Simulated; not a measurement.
# In: response to strain

In is deformed so: zz strain of -1 %. What stress and forces result, by LAPW, PAW and all-electron datasets made for the crystal?

Method: DFT PBE, scalar-relativistic.

## Step 1: Starting point

It takes space group R-3m (No. 166, trigonal). Conventional cell: a = 3.339 Å, b = 3.339 Å, c = 24.622 Å, α = 90.00°, β = 90.00°, γ = 120.00°. In (site symmetry -3m) has 12 In at 3.34 to 3.35 Å as nearest neighbours. In (site symmetry 3m) is surrounded by 12 In at 3.34 to 3.35 Å.

Structure file:

```xyz
3
Lattice="1.6696 0.9640 8.2075 -1.6696 0.9640 8.2075 0.0000 -1.9279 8.2075" Properties=species:S:1:pos:R:3 pbc="T T T"
In    0.0000    0.0000    0.0000
In    0.0000    0.0000   19.1565
In    0.0000    0.0000    5.4659
```

Atoms are numbered in the order of the input: In1, In2, In3.

## Step 2: The deformed structure

Space group R-3m before, R-3m after.

## Step 3: LAPW, all electrons

Input file input.yaml:

```yaml
crystal:
  lattice:
    - [1.6696368166, 0.9639652655, 8.1253886175]
    - [-1.6696368166, 0.9639652655, 8.1253886175]
    - [0.0, -1.927930531, 8.1253886175]
  atoms:
    - { symbol: In, position: [0.0, 0.0, 0.0] }
    - { symbol: In, position: [0.77801224, 0.77801224, 0.77801224] }
    - { symbol: In, position: [0.22198776, 0.22198776, 0.22198776] }
kpoints:
  mp_grid: { grid: [14, 14, 14] }
  band_path:
    path:
      - [0.0, 0.0, 0.0]
      - [0.5, 0.5, 0.5]
      - [0.8239503007, 0.1760496993, 0.5]
      - [0.5, -0.1760496993, 0.1760496993]
      - [0.5, 0.0, 0.0]
      - [0.0, 0.0, 0.0]
      - [0.3380248497, -0.3380248497, 0.0]
      - [0.6619751503, 0.0, 0.3380248497]
      - [0.5, 0.0, 0.5]
    npoints: 5
scf:
  occupations: { method: fermi_dirac, width: 0.05 }
hamiltonian:
  xc: pbe
  pseudopotentials: { kind: all_electron, lapw: { basis_error: 0.0005 } }
output:
  forces: true
  stress: true
  eigenvalues: true
```

Command:

```
$ dft run input.yaml --threads 1 --pin off --max-ram 6144MiB --backend cpu --events-out ev --progress --plain --runs-dir out
```

Standard output, shortened:

```text
LAPW: plane waves up to 6.952 Å⁻¹, error target 5.0e-4 eV per atom; small_component_spin mean_spin; In in spheres of 1.658 Å, 21 of its electrons in bands, Dirac shells []
[...]
Pseudopotentials: kind: all_electron
Pseudopotential: In, LAPW, valence charge 21, Koelling and Harmon's equation, gaussian nucleus
Functional definition: PBE
[...]
Crystal: 3 atoms, lattice volume = 78.466 Å³
Basis set: ecut = 184.12967607332055 eV, 455 PW (Γ), FFT grids on a1−a3, a2−a3, a3, exchange–correlation at level 2
Bands: 38, of which v1, the nominal top of the filled ones, is band 32 counted from 1 (31 counted from 0)
Symmetry: 12 space group operations
Space group: R-3m (ITA 166), of the structure as read, at distance tolerance 4.3e-5 Å
k-points: 288 of 2744
[...]
SCF iter   1: F=—  HF=-480137.964402 eV  |F-HF|=—  |Δ(HF+E_count)|=         —  Δρ=5.42e-3  dr2=1.64e-2  ethr=2.57e-5  ⟨swp⟩=3.4  Hψ=76963  notcnv=0
[...]
SCF iter   9: F=-480137.880434 eV  HF=-480137.880434 eV  |F-HF|=7.07e-8  |Δ(HF+E_count)|=   6.47e-8  Δρ=3.28e-6  dr2=6.18e-8  ethr=2.53e-10  ⟨swp⟩=2.0  Hψ=33640  notcnv=0
[...]
NSCF: frozen V_eff on 41 k-points
SCF converged after 9 iterations
Free energy (F): -480137.880434 eV
[...]
E sigma→0 (E₀):  -480137.874211 eV
Entropy (-TS):   -0.012447 eV (-4.149 meV/atom)
Fermi energy:    13.572903 eV
[...]
--- Forces (eV/Å), atoms counted from 1 ---
  atom   1  In    -0.00000000    -0.00000000     0.00000000
  atom   2  In     0.00000000    -0.00000000    -0.02072022
  atom   3  In     0.00000000     0.00000000     0.02072022
[...]
--- Stress (GPa, compression-positive) ---
        2.040673       0.000000       0.000000
        0.000000       2.040673      -0.000000
        0.000000      -0.000000       2.396394
  P = ⅓ Tr σ = 2.1592 GPa (21.592 kbar)
--- Band table (eV; the first three rows and the last of 288) ---
[...]
```

Run time: 2.9 min. Hardware: 1 thread of Arm Neoverse V2, shared host; peak memory 1.2 GiB.

In short: pressure 2.16 GPa; no gap; largest force 0.021 eV/Å.

## Step 4: PAW on the default files

Input file input.yaml:

```yaml
crystal:
  lattice:
    - [1.6696368166, 0.9639652655, 8.1253886175]
    - [-1.6696368166, 0.9639652655, 8.1253886175]
    - [0.0, -1.927930531, 8.1253886175]
  atoms:
    - { symbol: In, position: [0.0, 0.0, 0.0] }
    - { symbol: In, position: [0.77801224, 0.77801224, 0.77801224] }
    - { symbol: In, position: [0.22198776, 0.22198776, 0.22198776] }
kpoints:
  mp_grid: { grid: [14, 14, 14] }
scf:
  occupations: { method: fermi_dirac, width: 0.05 }
hamiltonian:
  xc: pbe
  pseudopotentials: { kind: paw }
output:
  forces: true
  stress: true
  eigenvalues: true
  efg: { contact_densities: true }
```

Command:

```
$ dft run input.yaml --threads 1 --pin off --max-ram 6144MiB --backend cpu --events-out ev --progress --plain --runs-dir out
```

Standard output, shortened:

```text
[...]
In: output.efg is read without spin–orbit coupling, which moves field gradients at and beside such atoms by some per cent and up to a factor of two; PAW files take it under magnetization.noncollinear and magnetization.spin_orbit
[...]
Pseudopotentials: kind: paw
Pseudopotential: In, paw, valence charge 13, recommended cutoff 420 eV (normal)
Functional definition: PBE
[...]
Crystal: 3 atoms, lattice volume = 78.466 Å³
Basis set: ecut = 420 eV, 1557 PW (Γ), FFT grids on a1−a3, a2−a3, a3, exchange–correlation on 48×48×120 points (8 copies of the dense FFT grid, shifted against one another)
Bands: 24, of which v1, the nominal top of the filled ones, is band 20 counted from 1 (19 counted from 0)
Symmetry: 12 space group operations
Space group: R-3m (ITA 166), of the structure as read, at distance tolerance 4.3e-5 Å
k-points: 288 of 2744
[...]
  atom   2  In     0.00000000    -0.00000000    -0.02091825
  atom   3  In     0.00000000     0.00000000     0.02091825
[...]
--- Stress (GPa, compression-positive) ---
        2.039756       0.000000       0.000000
        0.000000       2.039756      -0.000000
       -0.000000      -0.000000       2.395882
  P = ⅓ Tr σ = 2.1585 GPa (21.585 kbar)
--- PAW observables at the nuclei: V_zz in 10²¹ V/m², potentials from the cell's mean, atoms counted from 1 ---
  atom   1  In V_zz =    +0.035333   η = 0.0000   by run symmetry: allowed
            electrostatic potential = -7940.394842 V   contact ρ = 1133081.859719 e/Å³
  atom   2  In V_zz =    -0.738481   η = 0.0000   by run symmetry: allowed
            electrostatic potential = -7940.397071 V   contact ρ = 1133080.262353 e/Å³
  atom   3  In V_zz =    -0.738481   η = 0.0000   by run symmetry: allowed
            electrostatic potential = -7940.397071 V   contact ρ = 1133080.262353 e/Å³
--- Band table (eV; the first three rows and the last of 288) ---
[... band rows left out ...]
[...]
```

Run time: 26 s. Hardware: 1 thread of Arm Neoverse V2, shared host; peak memory 0.65 GiB.

Read from it: pressure 2.16 GPa; no gap; largest force 0.021 eV/Å; Vzz In1 0.04 (η = 0.00), In2 -0.74 (η = 0.00) (10²¹ V/m²).

## Step 5: All-electron PAW on datasets made for the crystal

Edit input.yaml of step 4 so:

```diff
@@ -15,3 +15,3 @@
   xc: pbe
-  pseudopotentials: { kind: paw }
+  pseudopotentials: { kind: all_electron, datasets: crystal }
 output:
```

Command:

```
$ dft run input.yaml --threads 1 --pin off --max-ram 6144MiB --backend cpu --events-out ev --progress --plain --runs-dir out
```

Standard output, shortened:

```text
[...]
band count auto-derived: 25 (N_el = 39.0; filled up to band 20; 24 by the electrons, moments and atoms)
In: output.efg is read without spin–orbit coupling, which moves field gradients at and beside such atoms by some per cent and up to a factor of two; PAW files take it under magnetization.noncollinear and magnetization.spin_orbit
[...]
Pseudopotentials: kind: all_electron
Pseudopotential: In, paw, valence charge 13, recommended cutoff 260 eV (normal), Koelling and Harmon's equation, gaussian nucleus
Functional definition: PBE
[...]
Crystal: 3 atoms, lattice volume = 78.466 Å³
Basis set: ecut = 260 eV, 771 PW (Γ), FFT grids on a1−a3, a2−a3, a3, exchange–correlation on 36×36×90 points (8 copies of the dense FFT grid, shifted against one another)
Bands: 25, of which v1, the nominal top of the filled ones, is band 20 counted from 1 (19 counted from 0)
[...]
  atom   2  In     0.00000000    -0.00000000    -0.02088903
  atom   3  In     0.00000000     0.00000000     0.02088903
[...]
--- Stress (GPa, compression-positive) ---
        2.039620       0.000000      -0.000000
        0.000000       2.039620      -0.000000
        0.000000      -0.000000       2.395492
  P = ⅓ Tr σ = 2.1582 GPa (21.582 kbar)
--- PAW observables at the nuclei: V_zz in 10²¹ V/m², potentials from the cell's mean, atoms counted from 1 ---
  atom   1  In V_zz =    +0.036838   η = 0.0000   by run symmetry: allowed
            electrostatic potential = -7940.344477 V   contact ρ = 1133022.929214 e/Å³
  atom   2  In V_zz =    -0.742740   η = 0.0000   by run symmetry: allowed
            electrostatic potential = -7940.347807 V   contact ρ = 1133021.332871 e/Å³
  atom   3  In V_zz =    -0.742740   η = 0.0000   by run symmetry: allowed
            electrostatic potential = -7940.347807 V   contact ρ = 1133021.332871 e/Å³
--- Band table (eV; the first three rows and the last of 288) ---
[... band rows left out ...]
[...]
```

Wall time 71 s (1 thread of Arm Neoverse V2, shared host); peak memory 1.3 GiB.

Read from it: pressure 2.16 GPa; no gap; largest force 0.021 eV/Å; Vzz In1 0.04 (η = 0.00), In2 -0.74 (η = 0.00) (10²¹ V/m²).

## Step 6: Stress and forces compared

Stress (GPa, compression positive):

| method | xx | yy | zz | yz | xz | xy |
| --- | --- | --- | --- | --- | --- | --- |
| LAPW | 2.04 | 2.04 | 2.40 | 0.00 | 0.00 | 0.00 |
| PAW | 2.04 | 2.04 | 2.40 | 0.00 | 0.00 | 0.00 |
| crystal datasets | 2.04 | 2.04 | 2.40 | 0.00 | 0.00 | 0.00 |

Forces (eV/Å):

| atom | LAPW x | LAPW y | LAPW z | PAW x | PAW y | PAW z | crystal datasets x | crystal datasets y | crystal datasets z |
| --- | --- | --- | --- | --- | --- | --- | --- | --- | --- |
| In1 | 0.000 | 0.000 | 0.000 | 0.000 | 0.000 | 0.000 | 0.000 | 0.000 | 0.000 |
| In2 | 0.000 | 0.000 | -0.021 | 0.000 | 0.000 | -0.021 | 0.000 | 0.000 | -0.021 |
| In3 | 0.000 | 0.000 | 0.021 | 0.000 | 0.000 | 0.021 | 0.000 | 0.000 | 0.021 |

| method | pressure (GPa) | largest force (eV/Å) | Vzz In1 (10²¹ V/m²) | Vzz In2 (10²¹ V/m²) | SCF cycles, all passes |
| --- | --- | --- | --- | --- | --- |
| LAPW | 2.16 | 0.021 | – | – | 9 |
| PAW | 2.16 | 0.021 | 0.04 | -0.74 | 7 |
| crystal datasets | 2.16 | 0.021 | 0.04 | -0.74 | 9 |

## Step 7: Outcome

| quantity | value |
| --- | --- |
| pressure | LAPW 2.16, PAW 2.16, crystal datasets 2.16 GPa |
| largest shear or deviatoric stress (LAPW) | 0.24 GPa |

In words: The largest part of the stress beyond the pressure is 0.24 GPa in size, in the zz component; the atoms are carried along and not relaxed. No run of the undeformed cell stands beside it, so the pressure holds what the given cell had before the change. PAW: stress within 0.01 GPa of LAPW, forces within 1 meV/Å. Crystal datasets: stress within 0.01 GPa of LAPW, forces within 1 meV/Å.
